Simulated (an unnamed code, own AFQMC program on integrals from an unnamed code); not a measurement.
# GaH3Se (singlet): AFQMC on the coupled-cluster ladder at distance Ga1–Se2 = 5.041 Å, cc-pVDZ

Aim: compute GaH3Se (singlet) with auxiliary-field quantum Monte Carlo on the same integrals as coupled cluster, and set the energies side by side.

Program: unnamed code, Gaussian basis, and an in-house AFQMC program on its integrals; all values are calculated. Level of theory: cc-pVDZ, frozen cores. These are calculated values, not measurements.

To be run: PBE (unrestricted); r2SCAN (unrestricted); PBE0 (unrestricted); B3LYP (unrestricted); wB97M-V (unrestricted); B2PLYP (unrestricted); CCSD(T) on RHF; CCSDT(Q) on RHF; Phaseless AFQMC, CISD trial on RHF; UHF; CCSD(T) on UHF; CCSDT(Q) on UHF; Phaseless AFQMC, CISD trial on UHF.

2 further runs of the same task are left out: 2 that didn't finish.

## Step 1: The system

The geometry derives from a PBE0/def2-TZVP stationary point (not a proven minimum). One bond is set to the value named and the two fragments are kept rigid. No spin-orbit coupling is included. The filled d shell of Ga, Se may be among the frozen orbitals whatever the setting's name suggests; the logs give the count.

5 atoms, charge 0, spin multiplicity 1.

Atoms are counted from 1 here; the program's logs count them from 0.

Bond lengths: Ga1–H3 1.560 Å, Ga1–H4 1.560 Å, Se2–H5 1.468 Å. Angles: H3–Ga1–H4 126.5°.

## Step 2: PBE (unrestricted)

File in.yaml:

```yaml
crystal:
  periodic: [false, false, false]
  atoms:
    - {symbol: Ga, position_ang: [0.000000, -0.250398, 1.759358]}
    - {symbol: Se, position_ang: [0.000000, -0.349902, -3.280660]}
    - {symbol: H, position_ang: [0.000000, 1.136578, 2.473903]}
    - {symbol: H, position_ang: [0.000000, -1.649572, 2.449828]}
    - {symbol: H, position_ang: [0.000000, 1.113294, -3.402430]}
basis:
  gaussian: {orbitals: cc-pVDZ}
magnetization: {spin_polarized: true, initial_magnetization: 0}
hamiltonian: {xc: {name: PBE}}
output: {orbitals: {seedname: orbitals}}
```

On the command line:

```bash
dft run in.yaml --threads 1 --pin off --events-out ev --progress --plain --max-ram 1382MiB
```

The log of the run:

```text
Functional definition: PBE
  name "PBE"
  cite "Perdew, Burke & Ernzerhof, Phys. Rev. Lett. 77, 3865 (1996) doi:10.1103/PhysRevLett.77.3865"
  parent pbe
  parameter kappa = 0.804
  parameter beta = 0.06672455060314922
  exchange = pbe_x(kappa = kappa, mu = beta*pi^2/3)
  correlation = pbe_c(beta = beta)
777 factors; integrals over basis functions are off by at most 8.7e-4 eV
mean field evaluation 1: about -117748.0872 eV, gradient 2.0e1 eV
mean field evaluation 2: about -117564.3831 eV, gradient 8.4e1 eV
mean field evaluation 4: about -117749.7179 eV, gradient 1.3e1 eV
mean field evaluation 8: about -117750.5106 eV, gradient 1.1e1 eV
mean field evaluation 16: about -117753.7127 eV, gradient 2.0e-2 eV
mean field evaluation 32: about -117753.7877 eV, gradient 1.2e0 eV
mean field evaluation 64: about -117753.9806 eV, gradient 1.9e-1 eV
mean field evaluation 96: about -117753.9494 eV, gradient 3.6e-1 eV
mean field evaluation 128: about -117753.7711 eV, gradient 1.2e-1 eV
mean field -117753.98143582 eV, -4327.3790012511 hartree, gradient 5.3e-6 eV, S^2 0.754993; 10 other end points of the search recorded, 0 dependent functions left out
reference -117753.98148068 eV, -4327.3790028995 hartree; 34, 34 occupied and 35, 35 virtual orbitals, 777 factors
Total energy: -117753.98148068 eV, -4327.3790028995 hartree
```

Wall time 27 s (1 thread of Arm Neoverse N1, shared host).

From the report: ⟨S²⟩ of the determinant 0.755 (pure singlet: 0.00). The determinant is far from a pure spin state, so its energy mixes those of several spin states (harmless only where they are near-degenerate, as at dissociation).

## Step 3: r2SCAN (unrestricted)

Edit in.yaml of step 2 so:

```diff
@@ -11,3 +11,2 @@
 magnetization: {spin_polarized: true, initial_magnetization: 0}
-hamiltonian: {xc: {name: PBE}}
-output: {orbitals: {seedname: orbitals}}
+hamiltonian: {xc: {name: r2SCAN}}
```

The command is unchanged.

The log of the run, shortened:

```text
Functional definition: r2SCAN
  name "r2SCAN"
  cite "Furness, Kaplan, Ning, Perdew & Sun, J. Phys. Chem. Lett. 11, 8208 (2020) doi:10.1021/acs.jpclett.0c02405"
  cite "Furness, Kaplan, Ning, Perdew & Sun, J. Phys. Chem. Lett. 11, 9248 (2020) doi:10.1021/acs.jpclett.0c03077"
  parent r2scan
[...]
777 factors; integrals over basis functions are off by at most 8.7e-4 eV
[...]
mean field -117771.22025130 eV, -4328.0125160351 hartree, gradient 2.4e-6 eV, S^2 0.854775; 11 other end points of the search recorded, 0 dependent functions left out
reference -117771.22026745 eV, -4328.0125166287 hartree; 34, 34 occupied and 35, 35 virtual orbitals, 777 factors
Total energy: -117771.22026745 eV, -4328.0125166287 hartree
```

Wall time 69 s (1 thread of Arm Neoverse N1, shared host).

From the report: ⟨S²⟩ of the determinant 0.855 (pure singlet: 0.00). The determinant is far from a pure spin state, so its energy mixes those of several spin states (harmless only where they are near-degenerate, as at dissociation).

## Step 4: PBE0 (unrestricted)

Edit in.yaml of step 3 so:

```diff
@@ -11,2 +11,3 @@
 magnetization: {spin_polarized: true, initial_magnetization: 0}
-hamiltonian: {xc: {name: r2SCAN}}
+hamiltonian: {xc: {name: PBE0}}
+output: {orbitals: {seedname: orbitals}}
```

Launched as before.

The log of the run, shortened:

```text
Functional definition: PBE0
  name "PBE0"
  cite "Adamo & Barone, J. Chem. Phys. 110, 6158 (1999) doi:10.1063/1.478522"
  cite "Perdew, Burke & Ernzerhof, Phys. Rev. Lett. 77, 3865 (1996) doi:10.1103/PhysRevLett.77.3865"
  parent pbe
[...]
777 factors; integrals over basis functions are off by at most 8.7e-4 eV
[...]
mean field -117757.23076683 eV, -4327.4984119633 hartree, gradient 7.0e-6 eV, S^2 0.904358; 5 other end points of the search recorded, 0 dependent functions left out
reference -117757.23080068 eV, -4327.4984132073 hartree; 34, 34 occupied and 35, 35 virtual orbitals, 777 factors
Total energy: -117757.23080068 eV, -4327.4984132073 hartree
```

Run time: 28 s. Hardware: 1 thread of Arm Neoverse N1, shared host.

From the report: ⟨S²⟩ of the determinant 0.904 (pure singlet: 0.00). The determinant is far from a pure spin state, so its energy mixes those of several spin states (harmless only where they are near-degenerate, as at dissociation).

## Step 5: B3LYP (unrestricted)

Edit in.yaml of step 4 so:

```diff
@@ -11,3 +11,2 @@
 magnetization: {spin_polarized: true, initial_magnetization: 0}
-hamiltonian: {xc: {name: PBE0}}
-output: {orbitals: {seedname: orbitals}}
+hamiltonian: {xc: {name: B3LYP}}
```

Same command.

The log of the run, shortened:

```text
Functional definition: B3LYP
  name "B3LYP"
  cite "Stephens, Devlin, Chabalowski & Frisch, J. Phys. Chem. 98, 11623 (1994) doi:10.1021/j100096a001"
  cite "Becke, Phys. Rev. A 38, 3098 (1988) doi:10.1103/PhysRevA.38.3098"
  cite "Lee, Yang & Parr, Phys. Rev. B 37, 785 (1988) doi:10.1103/PhysRevB.37.785"
  cite "Vosko, Wilk & Nusair, Can. J. Phys. 58, 1200 (1980) doi:10.1139/p80-159"
[...]
777 factors; integrals over basis functions are off by at most 8.7e-4 eV
[...]
mean field -117774.52568253 eV, -4328.1339883923 hartree, gradient 6.6e-6 eV, S^2 0.858693; 9 other end points of the search recorded, 0 dependent functions left out
reference -117774.52596092 eV, -4328.1339986230 hartree; 34, 34 occupied and 35, 35 virtual orbitals, 777 factors
Total energy: -117774.52596092 eV, -4328.1339986230 hartree
```

Run time: 37 s. Hardware: 1 thread of Arm Neoverse N1, shared host.

From the report: ⟨S²⟩ of the determinant 0.859 (pure singlet: 0.00). The determinant is far from a pure spin state, so its energy mixes those of several spin states (harmless only where they are near-degenerate, as at dissociation).

## Step 6: wB97M-V (unrestricted)

Edit in.yaml of step 5 so:

```diff
@@ -11,2 +11,3 @@
 magnetization: {spin_polarized: true, initial_magnetization: 0}
-hamiltonian: {xc: {name: B3LYP}}
+hamiltonian: {xc: {name: wB97M-V}}
+output: {orbitals: {seedname: orbitals}}
```

The command is unchanged.

The log of the run, shortened:

```text
Functional definition: wB97M-V
  name "wB97M-V"
  cite "Mardirossian & Head-Gordon, J. Chem. Phys. 144, 214110 (2016) doi:10.1063/1.4952647"
  cite "Becke, J. Chem. Phys. 107, 8554 (1997) doi:10.1063/1.475007"
  cite "Vydrov & Van Voorhis, J. Chem. Phys. 133, 244103 (2010) doi:10.1063/1.3521275"
  # Of w^i u^j: cxij and so on, Table III.
[...]
  gx(w, u) = 1 - cx + cx01*u + cx10*w
  gss(w, u) = css00 + css04*u^4 + css10*w + css20*w^2 + css43*w^4*u^3
  gos(w, u) = cos00 + cos10*w + (cos20 + cos21*u)*w^2 + (cos60 + cos61*u)*w^6
[...]
      + integral(e_c_pw_mod_opposite_spin*gos(b97_w_opposite, b97_u_opposite)) + vv10(b, c)
777 factors; integrals over basis functions are off by at most 8.7e-4 eV
211 factors; integrals over basis functions are off by at most 8.6e-6 eV
[...]
mean field -117765.05746069 eV, -4327.7860376575 hartree, gradient 2.6e-6 eV, S^2 0.978985; 6 other end points of the search recorded, 0 dependent functions left out
reference -117765.05751071 eV, -4327.7860394958 hartree; 34, 34 occupied and 35, 35 virtual orbitals, 777 factors
Total energy: -117765.05751071 eV, -4327.7860394958 hartree
```

Run time: 2.5 min. Hardware: 1 thread of Arm Neoverse N1, shared host; peak memory 0.39 GiB.

From the report: ⟨S²⟩ of the determinant 0.979 (pure singlet: 0.00). The determinant is far from a pure spin state, so its energy mixes those of several spin states (harmless only where they are near-degenerate, as at dissociation).

## Step 7: B2PLYP (unrestricted)

Edit in.yaml of step 6 so:

```diff
@@ -11,3 +11,3 @@
 magnetization: {spin_polarized: true, initial_magnetization: 0}
-hamiltonian: {xc: {name: wB97M-V}}
-output: {orbitals: {seedname: orbitals}}
+hamiltonian: {xc: {name: B2PLYP}}
+correlation: {electrons: outside_noble_gas}
```

Same command.

The log of the run, shortened:

```text
Functional definition: B2PLYP
  name "B2PLYP"
  cite "Grimme, J. Chem. Phys. 124, 034108 (2006) doi:10.1063/1.2148954"
  cite "Becke, Phys. Rev. A 38, 3098 (1988) doi:10.1103/PhysRevA.38.3098"
  cite "Lee, Yang & Parr, Phys. Rev. B 37, 785 (1988) doi:10.1103/PhysRevB.37.785"
[...]
777 factors; integrals over basis functions are off by at most 8.7e-4 eV
[...]
mean field -117747.39245673 eV, -4327.1368607358 hartree, gradient 2.6e-6 eV, S^2 0.977559; 6 other end points of the search recorded, 0 dependent functions left out
28 core orbitals not correlated: weight in the atoms' cores, before any rotation towards them, 0.998 or more for the frozen orbitals, at most 0.002 for the correlated occupied ones
reference -117747.39263312 eV, -4327.1368672180 hartree; 6, 6 occupied and 35, 35 virtual orbitals, 777 factors
second order -5.23478542 eV of doubles, -0.00000000 eV of singles
Total energy: -117748.80602519 eV, -4327.1888084183 hartree
```

Run time: 31 s. Hardware: 1 thread of Arm Neoverse N1, shared host; peak memory 0.25 GiB.

From the report: ⟨S²⟩ of the determinant 0.978 (pure singlet: 0.00). The determinant is far from a pure spin state, so its energy mixes those of several spin states (harmless only where they are near-degenerate, as at dissociation).

## Step 8: CCSD(T) on RHF

Edit in.yaml of step 7 so:

```diff
@@ -10,4 +10,3 @@
   gaussian: {orbitals: cc-pVDZ}
-magnetization: {spin_polarized: true, initial_magnetization: 0}
-hamiltonian: {xc: {name: B2PLYP}}
-correlation: {electrons: outside_noble_gas}
+magnetization: {spin_polarized: false}
+correlation: {method: ccsd_t, electrons: outside_noble_gas, hamiltonian_folder: ham}
```

The command is unchanged.

The log of the run, shortened:

```text
Functional definition: HF
  name "HF"
  cite "Fock, Z. Phys. 61, 126 (1930) doi:10.1007/BF01340294"
  parent pbe
[...]
777 factors; integrals over basis functions are off by at most 8.7e-4 eV
[...]
mean field -117678.81186762 eV, -4324.6165705714 hartree, gradient 7.9e-6 eV, S^2 0.000000; 5 other end points of the search recorded, 0 dependent functions left out; unrestricted orbitals would lower it
determinant -117678.81186762 eV, -4324.6165705714 hartree, with singles and doubles -117685.55560290 eV, -4324.8643982718 hartree
determinant -117669.61218862 eV, -4324.2784886042 hartree, with no singles and doubles
[...]
unrestricted determinant -117681.19407651 eV, -4324.7041151333 hartree, S^2 1.0028
28 core orbitals not correlated: weight in the atoms' cores, before any rotation towards them, 0.999 or more for the frozen orbitals, at most 0.001 for the correlated occupied ones
reference -117678.81186762 eV, -4324.6165705714 hartree; 6, 6 occupied and 35, 35 virtual orbitals, 777 factors
second order -5.66751284 eV of doubles, -0.00000000 eV of singles
cycle   1  -5.88872946 eV  change    -1.1e0 eV  update   1.4e-1
[...]
cycle  18  -7.07678268 eV  change    1.3e-6 eV  update   1.4e-6
perturbative correction -0.87826560 eV, -0.0322756655 hartree
WARN: these amplitudes may be one of several solutions (largest doubles amplitude 0.68, level shift 3.44 eV)
Total energy: -117686.76691590 eV, -4324.9089132037 hartree
```

Wall time 28 s (1 thread of Arm Neoverse N1, shared host).

From the report: correlation -7.9550 eV; T1 0.096; largest double amplitude 0.68. The report flags that the cluster equations may have other roots.

This run also writes the integrals to the folder ham.

## Step 9: CCSDT(Q) on RHF

Edit in.yaml of step 8 so:

```diff
@@ -11,2 +11,2 @@
 magnetization: {spin_polarized: false}
-correlation: {method: ccsd_t, electrons: outside_noble_gas, hamiltonian_folder: ham}
+correlation: {method: ccsdt_q, electrons: outside_noble_gas}
```

Same command.

The log of the run, shortened:

```text
Functional definition: HF
  name "HF"
  cite "Fock, Z. Phys. 61, 126 (1930) doi:10.1007/BF01340294"
  parent pbe
[...]
1331 factors; integrals over basis functions are off by at most 1.4e-7 eV
[...]
mean field -117678.81196898 eV, -4324.6165742966 hartree, gradient 2.6e-6 eV, S^2 0.000000; 5 other end points of the search recorded, 0 dependent functions left out; unrestricted orbitals would lower it
determinant -117678.81196898 eV, -4324.6165742966 hartree, with singles and doubles -117685.55573426 eV, -4324.8644030994 hartree
determinant -117669.61233451 eV, -4324.2784939652 hartree, with no singles and doubles
[...]
unrestricted determinant -117681.19422084 eV, -4324.7041204374 hartree, S^2 1.0028
28 core orbitals not correlated: weight in the atoms' cores, before any rotation towards them, 0.999 or more for the frozen orbitals, at most 0.001 for the correlated occupied ones
reference -117678.81196898 eV, -4324.6165742966 hartree; 6, 6 occupied and 35, 35 virtual orbitals, 1331 factors
second order -5.66760101 eV of doubles, -0.00000000 eV of singles
cycle   1  -5.88875929 eV  change    -1.1e0 eV  update   1.5e-1
[...]
cycle  29  -7.67888102 eV  change   -4.4e-8 eV  update   3.0e-7
perturbative correction -0.09013926 eV, -0.0033125567 hartree
WARN: these amplitudes may be one of several solutions (largest doubles amplitude 0.90, level shift 3.44 eV)
Total energy: -117686.58098926 eV, -4324.9020805257 hartree
```

Run time: 69 s. Hardware: 1 thread of Arm Neoverse N1, shared host; peak memory 0.34 GiB.

From the report: correlation -7.7690 eV; T1 0.114; largest double amplitude 0.90. The report flags that the cluster equations may have other roots.

## Step 10: Phaseless AFQMC, CISD trial on RHF

It reads the integrals that the CCSD(T) run on this determinant wrote.

On the command line:

```bash
afqmc ham --method phaseless --trial cisd --walkers 60 --populations 1 --least-time 40 --time-step 0.005 --steps-per-block 50 --equilibration-blocks 40 --max-blocks 300 --target-error 0.00084 --factor-cut 1e-05 --seed 6917 --release-times 0.24,0.51,0.99,1.62,2.4 --release-step 0.03 --release-every 4 --taylor-order 6
```

The log of the run:

```text
orbitals 41  electrons 6 6  factors 304 of 777
reference energy -4324.61657057 Eh
CCSD correlation -0.26006628 Eh in 15 cycles, weight of the determinant in the CISD state 0.5897
energy of the start -4324.876637 Eh
 block  time / (1/Eh)  mean weight  energy / Eh
     1     0.250  1.0000  -4324.871142
     2     0.500  0.9999  -4324.870891
     3     0.750  1.0016  -4324.873996
     4     1.000  0.9993  -4324.877815
     5     1.250  1.0011  -4324.876938
     6     1.500  1.0003  -4324.882925
     7     1.750  0.9981  -4324.880923
     8     2.000  1.0005  -4324.888743
     9     2.250  1.0008  -4324.880891
    10     2.500  0.9992  -4324.884780
    17     4.250  1.0006  -4324.885044
    25     6.250  0.9998  -4324.883707
    33     8.250  1.0003  -4324.886565
    41    10.250  0.9979  -4324.888115
    49    12.250  1.0005  -4324.887386
    57    14.250  0.9997  -4324.879262
    65    16.250  0.9988  -4324.888144
    73    18.250  1.0023  -4324.898259
    81    20.250  1.0012  -4324.880448
    89    22.250  1.0014  -4324.903755
    97    24.250  1.0008  -4324.901956
   105    26.250  0.9994  -4324.891844
   113    28.250  0.9982  -4324.892382
   121    30.250  0.9984  -4324.891419
   129    32.250  1.0002  -4324.882462
   137    34.250  0.9987  -4324.893224
   145    36.250  0.9985  -4324.903797
   153    38.250  1.0027  -4324.884978
   161    40.250  1.0017  -4324.887567
   169    42.250  1.0032  -4324.871526
   177    44.250  0.9993  -4324.905572
   185    46.250  1.0012  -4324.872243
   193    48.250  1.0000  -4324.890661
   201    50.250  0.9972  -4324.898464
   209    52.250  1.0004  -4324.891046
   217    54.250  0.9988  -4324.896869
   225    56.250  1.0000  -4324.885902
   233    58.250  0.9982  -4324.892061
   241    60.250  1.0011  -4324.900524
   249    62.250  0.9987  -4324.880667
   257    64.250  0.9978  -4324.886700
   265    66.250  1.0008  -4324.881858
   273    68.250  1.0018  -4324.896501
   281    70.250  0.9997  -4324.899157
   289    72.250  1.0001  -4324.879884
   297    74.250  0.9996  -4324.890248
   305    76.250  1.0017  -4324.880394
   313    78.250  0.9999  -4324.882510
   321    80.250  0.9993  -4324.884250
   329    82.250  0.9996  -4324.898551
   337    84.250  1.0002  -4324.897770
blocks merged  error / Eh  count
     1  0.000659  300
     2  0.000822  150
     4  0.001039  75
     8  0.001175  37
    16  0.001447  18
    32  0.001298  9
released: time / (1/Eh)  energy / Eh  error  mean overlap
  0.24  -4324.891944  0.001955  1.0024
  0.51  -4324.892063  0.001480  0.9960
  0.99  -4324.892195  0.001527  0.9919
  1.62  -4324.890632  0.001423  1.0031
  2.40  -4324.892952  0.001914  0.9841
energy -4324.890681 +/- 0.001447 Eh
```

Energy -117686.2708 ± 0.0394 eV. Caveats: constraint bias not in the error; error above the target; other roots.

## Step 11: UHF

Edit in.yaml of step 9 so:

```diff
@@ -10,3 +10,4 @@
   gaussian: {orbitals: cc-pVDZ}
-magnetization: {spin_polarized: false}
-correlation: {method: ccsdt_q, electrons: outside_noble_gas}
+magnetization: {spin_polarized: true, initial_magnetization: 0}
+hamiltonian: {xc: hf}
+output: {orbitals: {seedname: orbitals}}
```

On the command line:

```bash
dft run in.yaml --threads 1 --pin off --events-out ev --progress --plain --max-ram 1382MiB
```

The log of the run:

```text
Functional definition: HF
  name "HF"
  cite "Fock, Z. Phys. 61, 126 (1930) doi:10.1007/BF01340294"
  parent pbe
  exchange = exact_x
  correlation = 0
777 factors; integrals over basis functions are off by at most 8.7e-4 eV
mean field evaluation 1: about -117676.1516 eV, gradient 1.4e1 eV
mean field evaluation 2: about -117676.1521 eV, gradient 1.4e1 eV
mean field evaluation 4: about -117678.4097 eV, gradient 3.8e0 eV
mean field evaluation 8: about -117678.8132 eV, gradient 7.3e-2 eV
mean field evaluation 16: about -117679.2099 eV, gradient 2.5e0 eV
mean field evaluation 32: about -117680.1591 eV, gradient 6.5e0 eV
mean field evaluation 64: about -117681.1590 eV, gradient 5.1e-2 eV
mean field evaluation 96: about -117681.0541 eV, gradient 2.8e0 eV
mean field evaluation 128: about -117678.8118 eV, gradient 8.2e-2 eV
mean field -117681.19407652 eV, -4324.7041151339 hartree, gradient 6.1e-6 eV, S^2 1.002772; 7 other end points of the search recorded, 0 dependent functions left out
reference -117681.19407652 eV, -4324.7041151339 hartree; 34, 34 occupied and 35, 35 virtual orbitals, 777 factors
Total energy: -117681.19407652 eV, -4324.7041151339 hartree
```

It took 15 s on 1 thread of Arm Neoverse N1, shared host.

From the report: ⟨S²⟩ of the determinant 1.003 (pure singlet: 0.00). The determinant is far from a pure spin state, so its energy mixes those of several spin states (harmless only where they are near-degenerate, as at dissociation).

(Continued in part 2 of 2.)
